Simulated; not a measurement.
# TiNbB2 (Amm2): settings compared, part 2 of 2

The steps go on from the part before.

**3. Relaxation of cell and atoms, PBEsol+D3(BJ)**

Contents of input.yaml:

```yaml
crystal:
  lattice:
    - [3.1004604, 0.0, 0.0]
    - [0.0, 1.64838668, 4.33209582]
    - [0.0, -1.64838668, 4.33209582]
  atoms:
    - { symbol: Nb, position: [0.5, 0.85360459, 0.85360459] }
    - { symbol: Ti, position: [0.0, 0.14451185, 0.14451185] }
    - { symbol: B, position: [0.0, 0.44347223, 0.44347223] }
    - { symbol: B, position: [0.5, 0.55841133, 0.55841133] }
hamiltonian:
  xc: pbesol
  pseudopotentials: { kind: paw }
  dispersion: d3bj
kpoints:
  mp_grid: { grid: [9, 9, 9] }
scf:
  occupations: { method: fermi_dirac, width: 0.05 }
output:
  forces: true
  stress: true
  eigenvalues: true
  write_density: true
  write_potential: true
  elf: true
  volumetric_format: npy
relax:
  f_tol: 0.01
  max_steps: 40
  cell: { stress_tol: 0.05 }
```

Potentials or basis: built-in PAW.

Launch:

```console
$ dft run input.yaml --threads 2 --pin off --max-ram 5632MiB --backend cpu --events-out ev --progress --plain --runs-dir out
```

The program printed:

```text
Warning: RAYON_NUM_THREADS=2 ignored (pool sized by the plan → 2); use --threads N
[... 8 set-up lines as earlier in the session ...]
Crystal: 4 atoms, lattice volume = 44.281 Å³
Basis set: ecut = 420 eV, 861 PW (Γ), exchange–correlation on 48×64×64 points (8 copies of the dense FFT grid, shifted against one another)
Bands: 20, of which v1, the nominal top of the filled ones, is band 16 counted from 1 (15 counted from 0)
[... 2 set-up lines as earlier in the session ...]
k-points: 125 of 729 (time reversal used)
[... 13 set-up lines as earlier in the session ...]
SCF iter   1: F=—  HF=-7280.020005 eV  |F-HF|=—  |Δ(HF+E_count)|=         —  Δρ=6.83e-3  dr2=2.75e-2  ethr=1.77e-3  ⟨swp⟩=5.4  Hψ=10427  notcnv=0
preconditioner: auto → Kerker (q_TF=auto, 2.571 Å⁻¹)  [metal: Δε(μ)=0.001 eV  Ē_g=6.057 eV  σ=0.050 eV  W_gap=0.00  n_scr=12 (ndim 8)  ℏωp=21.6 eV  f_vac=0.000  D(μ)=1.75/eV (n_scr^D=12)]
SCF iter   2: F=—  HF=-7280.015086 eV  |F-HF|=—  |Δ(HF+E_count)|=   4.92e-3  Δρ=3.69e-3  dr2=8.79e-3  ethr=8.86e-5  ⟨swp⟩=2.0  Hψ=4025  notcnv=0  defer=4
SCF iter   3: F=—  HF=-7280.012786 eV  |F-HF|=—  |Δ(HF+E_count)|=   2.30e-3  Δρ=4.82e-4  dr2=1.78e-4  ethr=2.84e-5  ⟨swp⟩=2.0  Hψ=3547  notcnv=0  defer=4
SCF iter   4: F=—  HF=-7280.012738 eV  |F-HF|=—  |Δ(HF+E_count)|=   4.80e-5  Δρ=1.27e-4  dr2=9.66e-6  ethr=5.76e-7  ⟨swp⟩=2.0  Hψ=3303  notcnv=0  defer=4
SCF iter   5: F=—  HF=-7280.012741 eV  |F-HF|=—  |Δ(HF+E_count)|=   2.56e-6  Δρ=2.54e-5  dr2=2.89e-7  ethr=3.12e-8  ⟨swp⟩=2.0  Hψ=3263  notcnv=0  defer=4
SCF iter   6: F=-7280.012741 eV  HF=-7280.012741 eV  |F-HF|=9.28e-9  |Δ(HF+E_count)|=   6.01e-8  Δρ=5.60e-6  dr2=1.36e-8  ethr=3.23e-10  ⟨swp⟩=8.5  Hψ=15536  notcnv=0
SCF 1 converged in 6 iterations: F = -7280.012741 eV  dr2 = 1.36e-8
relax step   1: F+E_penalty+E_count = -7280.01274087 eV  Δ(F+E_penalty+E_count) = +0.000e0 eV  max|allowed force component| = 1.484e-1 eV/Å  Δτ_max = 0.0000 Å  P = -12.683 GPa  Ω = 44.281 Å³  (6 SCF iters, dr2 threshold 1.00e-7 eV, accepted)
[... 73 lines left out ...]
iter 4 did not close the SCF: its close was put off for the readings that it lacked (scf_convergence_deferred on its scf_iter line)
SCF iter   4: F=-7280.108863 eV  HF=-7280.108863 eV  |F-HF|=2.18e-11  |Δ(HF+E_count)|=  3.02e-10  Δρ=2.97e-7  dr2=3.47e-11  ethr=1.95e-12  ⟨swp⟩=2.5  Hψ=3949  notcnv=0
iter 5 did not close the SCF: its close was put off for the readings that it lacked (scf_convergence_deferred on its scf_iter line)
SCF iter   5: F=-7280.108863 eV  HF=-7280.108863 eV  |F-HF|=9.09e-13  |Δ(HF+E_count)|=  2.73e-12  Δρ=5.40e-8  dr2=1.44e-12  ethr=1.00e-12  ⟨swp⟩=1.0  Hψ=2500  notcnv=0
iter 6 did not close the SCF: its close was put off for the readings that it lacked (scf_convergence_deferred on its scf_iter line)
SCF iter   6: F=-7280.108863 eV  HF=-7280.108863 eV  |F-HF|=0.00e0  |Δ(HF+E_count)|=  9.09e-13  Δρ=7.58e-9  dr2=2.62e-14  ethr=1.00e-12  ⟨swp⟩=1.0  Hψ=2500  notcnv=0
iter 7 did not close the SCF: its close was put off for the readings that it lacked (scf_convergence_deferred on its scf_iter line)
SCF iter   7: F=-7280.108863 eV  HF=-7280.108863 eV  |F-HF|=9.09e-13  |Δ(HF+E_count)|=  9.09e-13  Δρ=2.28e-9  dr2=2.59e-15  ethr=1.00e-12  ⟨swp⟩=1.0  Hψ=2500  notcnv=0
SCF iter   8: F=-7280.108863 eV  HF=-7280.108863 eV  |F-HF|=9.09e-13  |Δ(HF+E_count)|=  9.09e-13  Δρ=4.61e-10  dr2=1.00e-16  ethr=1.00e-12  ⟨swp⟩=2.0  Hψ=6401  notcnv=0
SCF 7 converged in 8 iterations: F = -7280.108863 eV  dr2 = 1.00e-16
relax step   7: F+E_penalty+E_count = -7280.10886311 eV  Δ(F+E_penalty+E_count) = +1.329e-3 eV  max|allowed force component| = 1.874e-3 eV/Å  Δτ_max = 0.0000 Å  P = -0.036 GPa  Ω = 41.978 Å³  stress off target by 4.65e-2 GPa  SCF on the basis re-selected at this cell (its energy is not comparable with the rows above)  (8 SCF iters)
basis re-selected at this cell: Δ(F+E_penalty+E_count) = +1.329e-3 eV, ΔP = -0.037 GPa vs the last step (what re-selecting the basis moved, of the pressure what is left beyond the Pulay correction that the steps carried, after the strain that the cell walked since its last selection, with what the two solves' SCF thresholds leave and, on support functions, any second-order correction that the steps lacked; it is no measure of the basis error at this ecutwfc). This SCF's stress stands 4.65e-2 GPa from its target on what of the cell is left free (relax.cell.stress_tol is 5.00e-2 GPa) and its largest allowed force component is 1.87e-3 eV/Å (relax.f_tol is 1.00e-2 eV/Å): within both
SCF converged after 8 iterations
Free energy (F): -7280.108863 eV
Harris-Foulkes:  -7280.108863 eV  (|F-HF|=9.09e-13)
Internal energy: -7280.095165 eV  (E = F + TS)
E sigma→0 (E₀):  -7280.102014 eV
Entropy (-TS):   -0.013698 eV (-3.425 meV/atom)
Fermi energy:    16.456100 eV
--- Per-component energies (eV) ---
  E_band       = -140.202230
  E_kinetic    = 772.698955
  E_local      = -1432.846692  (includes V_loc(G=0)·N_el)
  E_nonlocal   = 150.356047
  E_hartree    = 535.105091
  E_xc         = -340.049465
  E_vxc        = -416.685944  (∫ρ·V_xc dr)
  E_paw        = -4190.671410  (= ΣΔE_a)
  E_vpaw       = -283.934894  (= ΣTr[D̂ρ^β])
  E_aug_tail   = 0.000116  (compensation charges beyond the density's cutoff)
  E_ewald      = -2773.107508
  E_disp       = -1.937814  (pairwise vdW)
  E_core_change = 0.357515  (= ΣΔE_core)
  E_smearing   = -0.013698  (= −TS)
  E_closure    = -0.000000  (closes the sum)
  Σ components = -7280.108863   (vs F -7280.108863, Δ=0.00e0)
--- Forces (eV/Å), atoms counted from 1 ---
  atom   1  Nb    -0.00000000     0.00000000    -0.00187358
  atom   2  Ti     0.00000000    -0.00000000    -0.00023438
  atom   3  B      0.00000000    -0.00000000     0.00107715
  atom   4  B     -0.00000000     0.00000000     0.00103084
  max |Σ_I F_I| component: 2.70e-8 eV/Å
--- Stress (GPa, compression-positive) ---
       -0.046507       0.000000      -0.000000
        0.000000      -0.038528       0.000000
       -0.000000       0.000000      -0.024404
  P = ⅓ Tr σ = -0.0365 GPa (-0.365 kbar)
--- Band table (eV; the first three rows and the last of 125) ---
  k-point 0: bands = ["-39.3830", "-37.5939", "-15.8832", "-15.7747", "-15.6388", "-13.7438", "-13.6821", "-13.4536", "5.2350", "10.4092", "13.6572", "13.8980", "14.3127", "14.4503", "16.4989", "17.5186", "18.0603", "18.6067", "19.4526", "19.5385"]
  k-point 1: bands = ["-39.3807", "-37.5914", "-15.8784", "-15.7967", "-15.6351", "-13.7579", "-13.7108", "-13.4512", "5.4174", "10.5641", "12.7742", "13.9155", "14.4124", "15.1346", "16.7177", "17.4121", "17.4238", "18.2268", "19.2554", "20.3421"]
  k-point 2: bands = ["-39.3750", "-37.5850", "-15.8739", "-15.8457", "-15.6258", "-13.8443", "-13.7297", "-13.4451", "5.8893", "10.8910", "11.9512", "14.1035", "14.1681", "15.4641", "16.8926", "16.9622", "17.7194", "17.7334", "18.7298", "20.7258"]
  k-point 124: bands = ["-39.3507", "-37.5469", "-15.9322", "-15.8560", "-15.7615", "-13.9305", "-13.7147", "-13.6555", "8.0841", "9.1108", "12.5304", "13.2107", "14.8580", "14.9679", "16.3275", "16.4428", "16.6045", "17.5549", "19.1006", "19.7304"]
--- Relaxed structure (6 steps of the walk, 6 accepted, 1 SCFs on fresh bases) ---
  F+E_penalty+E_count = -7280.10886311 eV   max|allowed force component| = 1.874e-3 eV/Å   (the final SCF, on the basis selected at the relaxed cell)
  cell:  # Å, volume = 41.9781 Å³
    - [3.05743555130693, -8.439153773361622e-34, -1.7163108095985655e-17]
    - [-2.398102837914897e-17, 1.6159538219937024, 4.248210710671428]
    - [-2.398102837914897e-17, -1.6159538219937024, 4.248210710671428]
  atoms:
    - { symbol: Nb, position: [0.5, 0.8535146491250002, 0.8535146491250002] }
    - { symbol: Ti, position: [2.4733653163607264e-20, 0.14456499775405923, 0.14456499775405923] }
    - { symbol: B, position: [-4.595682880158518e-19, 0.44248470817363206, 0.44248470817363206] }
    - { symbol: B, position: [0.5, 0.5594356449473087, 0.5594356449473087] }
```

v_z.tsv:

```text
# z_ang	v_es[eV]	v_tot[eV]
# format = dft-planar-average/11
# xc	pbesol
# density_cutoff_ev	1680
# datasets	Nb=:simpson_from_first_knot:soft:shift=-741135	Ti=:simpson_from_first_knot:soft:shift=-797321	B=:simpson_from_first_knot:soft:shift=-132863
# lattice	3.057435551	-0.000000000	-0.000000000
# lattice	-0.000000000	1.615953822	4.248210711
# lattice	-0.000000000	-1.615953822	4.248210711
# sites	4
# site	41	1.528717776	-0.000000000	7.251820148
# site	22	-0.000000000	-0.000000000	1.228285144
# site	5	-0.000000000	-0.000000000	3.759536553
# site	5	1.528717776	-0.000000000	4.753200998
0.000000	3.348239e0	-9.962420e0
0.142037	4.173304e0	-9.041549e0
0.284073	5.153799e0	-7.933219e0
0.426110	6.179063e0	-6.769416e0
0.568147	7.139502e0	-5.679847e0
0.710183	7.963538e0	-4.756946e0
[... 24 lines left out ...]
4.261100	2.479554e0	-1.088681e1
4.403137	2.766724e0	-1.059366e1
```

It took 44 s on 2 threads of Intel Xeon Platinum 8259CL at 2.50GHz (Skylake/Cascade Lake), shared host; peak memory 0.54 GiB.

What came out:

| Item | Value |
| --- | --- |
| Free energy | -7280.1089 eV |
| Relaxed volume | 10.49 Å³/atom |
| Relaxed cell | a = 3.057 Å, b = 4.545 Å, c = 4.545 Å, α = 41.65°, β = 90.00°, γ = 90.00° |
| Space group after relaxing (to 0.05 Å) | Amm2 (No. 38) |
| Energy gained by relaxing | 24.0 meV/atom |
| Ionic steps | 7 |
| Pressure after relaxing | 0.0 GPa |
| Band gap on the k mesh | none (metal or under the smearing width) |

The path:
```
step  energy change (eV)  largest force (eV/Å)  volume (Å³)
   1              0.0000                0.1484        44.28
   2             -0.0354                0.6829        40.52
   3             -0.0965                0.0779        42.13
   4             -0.0973                0.0399        42.01
   5             -0.0974                0.0063        41.98
   6             -0.0975                0.0021        41.98
   7             -0.0961                0.0019        41.98
```

Final structure:
```yaml
crystal:
  lattice:
    - [3.05744, 0.00000, 0.00000]
    - [0.00000, 1.61595, 4.24821]
    - [0.00000, -1.61595, 4.24821]
  atoms:
    - { symbol: Nb, position: [0.50000, 0.85351, 0.85351] }
    - { symbol: Ti, position: [0.00000, 0.14456, 0.14456] }
    - { symbol: B, position: [0.00000, 0.44248, 0.44248] }
    - { symbol: B, position: [0.50000, 0.55944, 0.55944] }
```

Levels at points of the mesh, in eV from the Fermi level:
```
           k point  band 12  band 13  band 14  band 15  band 16  band 17  band 18  band 19  band 20
(0.00, 0.00, 0.00)    -2.56    -2.14    -2.01     0.04     1.06     1.60     2.15     3.00     3.08
```

Caveat: the plane-wave basis is chosen anew once the cell has moved, so the energies of steps on either side of that aren't comparable; pairwise dispersion overbinds metals, which lowers pressure and volume; the PAW data sets come from PBE, with cores solved anew for the run's functional, which leaves a small shift of forces and pressure.

**4. Relaxation of cell and atoms, PBEsol+D3(BJ)-ATM**

input.yaml: that of step 3 with these lines changed.

```diff
@@ -13,3 +13,3 @@
   pseudopotentials: { kind: paw }
-  dispersion: d3bj
+  dispersion: d3bjatm
 kpoints:
```

Potentials or basis: built-in PAW.

Launch:

```console
$ dft run input.yaml --threads 2 --pin off --max-ram 5632MiB --backend cpu --events-out ev --progress --plain --runs-dir out
```

The program printed:

```text
Warning: RAYON_NUM_THREADS=2 ignored (pool sized by the plan → 2); use --threads N
[... 8 set-up lines as earlier in the session ...]
[... 146 lines left out ...]
       -0.042142       0.000000      -0.000000
        0.000000      -0.035210       0.000000
       -0.000000       0.000000      -0.024481
  P = ⅓ Tr σ = -0.0339 GPa (-0.339 kbar)
--- Band table (eV; the first three rows and the last of 125) ---
  k-point 0: bands = ["-39.5293", "-37.7379", "-16.0227", "-15.9194", "-15.7848", "-13.8852", "-13.8247", "-13.5993", "5.1352", "10.3132", "13.5532", "13.7822", "14.1887", "14.3315", "16.3717", "17.3864", "17.9256", "18.4683", "19.2980", "19.3860"]
  k-point 1: bands = ["-39.5271", "-37.7354", "-16.0181", "-15.9408", "-15.7813", "-13.8987", "-13.8531", "-13.5969", "5.3160", "10.4664", "12.6625", "13.8136", "14.2935", "15.0021", "16.5903", "17.2802", "17.2946", "18.0936", "19.1047", "20.1843"]
  k-point 2: bands = ["-39.5216", "-37.7291", "-16.0142", "-15.9878", "-15.7723", "-13.9829", "-13.8716", "-13.5909", "5.7840", "10.7889", "11.8451", "13.9968", "14.0519", "15.3292", "16.7687", "16.8329", "17.5911", "17.5978", "18.5885", "20.5680"]
  k-point 124: bands = ["-39.4981", "-37.6920", "-16.0705", "-15.9957", "-15.9066", "-14.0678", "-13.8563", "-13.7989", "7.9771", "9.0044", "12.4108", "13.0967", "14.7316", "14.8502", "16.2078", "16.3198", "16.4809", "17.4269", "18.9587", "19.5824"]
--- Relaxed structure (6 steps of the walk, 6 accepted, 1 SCFs on fresh bases) ---
  F+E_penalty+E_count = -7279.87364210 eV   max|allowed force component| = 1.311e-3 eV/Å   (the final SCF, on the basis selected at the relaxed cell)
  cell:  # Å, volume = 42.2673 Å³
    - [3.0638843163481373, -2.362963056541254e-33, -1.4836013416331985e-17]
    - [-2.072951220610838e-17, 1.6196563402750184, 4.25872492316231]
    - [-2.072951220610838e-17, -1.6196563402750184, 4.25872492316231]
  atoms:
    - { symbol: Nb, position: [0.49999999999999994, 0.8536247350314305, 0.8536247350314305] }
    - { symbol: Ti, position: [1.7678564756261287e-21, 0.14451564877572293, 0.14451564877572293] }
    - { symbol: B, position: [-4.368464598301953e-19, 0.44253353291165987, 0.44253353291165987] }
    - { symbol: B, position: [0.49999999999999994, 0.5593260832811866, 0.5593260832811866] }
```

rho_z.tsv:

```text
# z_ang	rho[e/angstrom^3]
# format = dft-planar-average/11
# lattice	3.063884316	-0.000000000	-0.000000000
# lattice	-0.000000000	1.619656340	4.258724923
# lattice	-0.000000000	-1.619656340	4.258724923
# sites	4
# site	41	1.531942158	-0.000000000	7.270705868
# site	22	-0.000000000	-0.000000000	1.230904790
# site	5	-0.000000000	-0.000000000	3.769257172
# site	5	1.531942158	-0.000000000	4.764031862
0.000000	9.437343e-1
0.142385	9.750769e-1
0.284770	1.002067e0
0.427155	1.018967e0
0.569540	1.021133e0
0.711925	1.004147e0
[... 24 lines left out ...]
4.271547	8.912137e-1
4.413932	9.141685e-1
```

v_z.tsv:

```text
# z_ang	v_es[eV]	v_tot[eV]
# format = dft-planar-average/11
# xc	pbesol
# density_cutoff_ev	1680
# datasets	Nb=:simpson_from_first_knot:soft:shift=-741135	Ti=:simpson_from_first_knot:soft:shift=-797321	B=:simpson_from_first_knot:soft:shift=-132863
# lattice	3.063884316	-0.000000000	-0.000000000
# lattice	-0.000000000	1.619656340	4.258724923
# lattice	-0.000000000	-1.619656340	4.258724923
# sites	4
# site	41	1.531942158	-0.000000000	7.270705868
# site	22	-0.000000000	-0.000000000	1.230904790
# site	5	-0.000000000	-0.000000000	3.769257172
# site	5	1.531942158	-0.000000000	4.764031862
0.000000	3.306314e0	-9.969851e0
0.142385	4.129326e0	-9.051243e0
0.284770	5.107252e0	-7.945704e0
0.427155	6.129483e0	-6.785221e0
0.569540	7.086354e0	-5.699551e0
0.711925	7.906654e0	-4.780838e0
[... 24 lines left out ...]
4.271547	2.440730e0	-1.089068e1
4.413932	2.726540e0	-1.059909e1
```

Run time: 46 s. Hardware: 2 threads of Intel Xeon Platinum 8259CL at 2.50GHz (Skylake/Cascade Lake), shared host; peak memory 0.53 GiB.

What came out:

- Free energy: -7279.8736 eV
- Relaxed volume: 10.57 Å³/atom
- Relaxed cell: a = 3.064 Å, b = 4.556 Å, c = 4.556 Å, α = 41.65°, β = 90.00°, γ = 90.00°
- Space group after relaxing (to 0.05 Å): Amm2 (No. 38)
- Energy gained by relaxing: 18.4 meV/atom
- Ionic steps: 7
- Pressure after relaxing: 0.0 GPa
- Band gap on the k mesh: none (metal or under the smearing width)

Step by step:
```
step  energy change (eV)  largest force (eV/Å)  volume (Å³)
   1              0.0000                0.1478        44.28
   2             -0.0284                0.5622        40.98
   3             -0.0742                0.0645        42.39
   4             -0.0747                0.0328        42.29
   5             -0.0748                0.0052        42.27
   6             -0.0748                0.0015        42.27
   7             -0.0736                0.0013        42.27
```

Final structure:
```yaml
crystal:
  lattice:
    - [3.06388, 0.00000, 0.00000]
    - [0.00000, 1.61966, 4.25872]
    - [0.00000, -1.61966, 4.25872]
  atoms:
    - { symbol: Nb, position: [0.50000, 0.85362, 0.85362] }
    - { symbol: Ti, position: [0.00000, 0.14452, 0.14452] }
    - { symbol: B, position: [0.00000, 0.44253, 0.44253] }
    - { symbol: B, position: [0.50000, 0.55933, 0.55933] }
```

Levels at points of the mesh, in eV from the Fermi level:
| k point | band 13 | band 14 | band 15 | band 16 | band 17 | band 18 | band 19 | band 20 |
| --- | --- | --- | --- | --- | --- | --- | --- | --- |
| (0.00, 0.00, 0.00) | -2.14 | -2.00 | 0.04 | 1.05 | 1.59 | 2.14 | 2.96 | 3.05 |

Caveat: the plane-wave basis is chosen anew once the cell has moved, so the energies of steps on either side of that aren't comparable; pairwise dispersion overbinds metals, which lowers pressure and volume; the PAW data sets come from PBE, with cores solved anew for the run's functional, which leaves a small shift of forces and pressure.

**5. Relaxation of cell and atoms, PBEsol+D4**

input.yaml: that of step 4 with these lines changed.

```diff
@@ -13,3 +13,3 @@
   pseudopotentials: { kind: paw }
-  dispersion: d3bjatm
+  dispersion: d4
 kpoints:
```

Launch:

```console
$ dft run input.yaml --threads 2 --pin off --max-ram 5632MiB --backend cpu --events-out ev --progress --plain --runs-dir out
```

It took 53 s on 2 threads of Intel Xeon Platinum 8259CL at 2.50GHz (Skylake/Cascade Lake), shared host; peak memory 0.53 GiB.

The run converged. Its results:

```yaml
Free_energy: -7279.0127 eV
Relaxed_volume: 10.66 Å³/atom
Relaxed_cell: a = 3.075 Å, b = 4.565 Å, c = 4.565 Å, α = 41.71°, β = 90.00°, γ = 90.00°
Space_group_after_relaxing_to_0.05_Å: Amm2 (No. 38)
Energy_gained_by_relaxing: 12.5 meV/atom
Ionic_steps: 8
Pressure_after_relaxing: 0.0 GPa
Band_gap_on_the_k_mesh: none (metal or under the smearing width)
```

Step by step:
| step | energy change (eV) | largest force (eV/Å) | volume (Å³) |
| --- | --- | --- | --- |
| 1 | 0.0000 | 0.2008 | 44.28 |
| 2 | -0.0256 | 0.3722 | 41.62 |
| 3 | -0.0509 | 0.0279 | 42.70 |
| 4 | -0.0511 | 0.0154 | 42.64 |
| 5 | -0.0511 | 0.0082 | 42.63 |
| 6 | -0.0501 | 0.0079 | 42.63 |
| 7 | -0.0502 | 0.0010 | 42.63 |
| 8 | -0.0502 | 0.0010 | 42.63 |

Final structure:
```cif
data_structure
_symmetry_space_group_name_H-M 'P 1'
_symmetry_Int_Tables_number 1
_cell_length_a 3.0746
_cell_length_b 4.5647
_cell_length_c 4.5647
_cell_angle_alpha 41.713
_cell_angle_beta 90.000
_cell_angle_gamma 90.000
_cell_volume 42.63
loop_
_atom_site_label
_atom_site_type_symbol
_atom_site_fract_x
_atom_site_fract_y
_atom_site_fract_z
_atom_site_occupancy
Nb1 Nb 0.50000 0.85415 0.85415 1
Ti1 Ti 0.00000 0.14403 0.14403 1
B1 B 0.00000 0.44222 0.44222 1
B2 B 0.50000 0.55960 0.55960 1
```

Levels at points of the mesh, in eV from the Fermi level:
```
           k point  band 13  band 14  band 15  band 16  band 17  band 18  band 19  band 20
(0.00, 0.00, 0.00)    -2.14    -1.99     0.03     1.04     1.56     2.12     2.92     2.99
```

Caveat: the plane-wave basis is chosen anew once the cell has moved, so the energies of steps on either side of that aren't comparable; pairwise dispersion overbinds metals, which lowers pressure and volume; the PAW data sets come from PBE, with cores solved anew for the run's functional, which leaves a small shift of forces and pressure.

**6. The runs side by side**

| level | gap on the mesh (eV) | pressure (GPa) | relaxed volume (Å³/atom) |
| --- | --- | --- | --- |
| PBEsol | none | 0.0 | 10.80 |
| PBEsol+D3(BJ) | none | 0.0 | 10.49 |
| PBEsol+D3(BJ)-ATM | none | 0.0 | 10.57 |
| PBEsol+D4 | none | 0.0 | 10.66 |

Alike in all rows: task relaxation of cell and atoms; potentials or basis built-in PAW; no spin polarisation; cell relaxed; k mesh 9 × 9 × 9; cutoff (eV) 420; smearing fermi-dirac 0.05 eV.

Caveats: the plane-wave basis is chosen anew once the cell has moved, so the energies of steps on either side of that aren't comparable; the PAW data sets come from PBE, with cores solved anew for the run's functional, which leaves a small shift of forces and pressure; pairwise dispersion overbinds metals, which lowers pressure and volume (some runs).

Absolute energies hang on the potentials; compare differences alone.
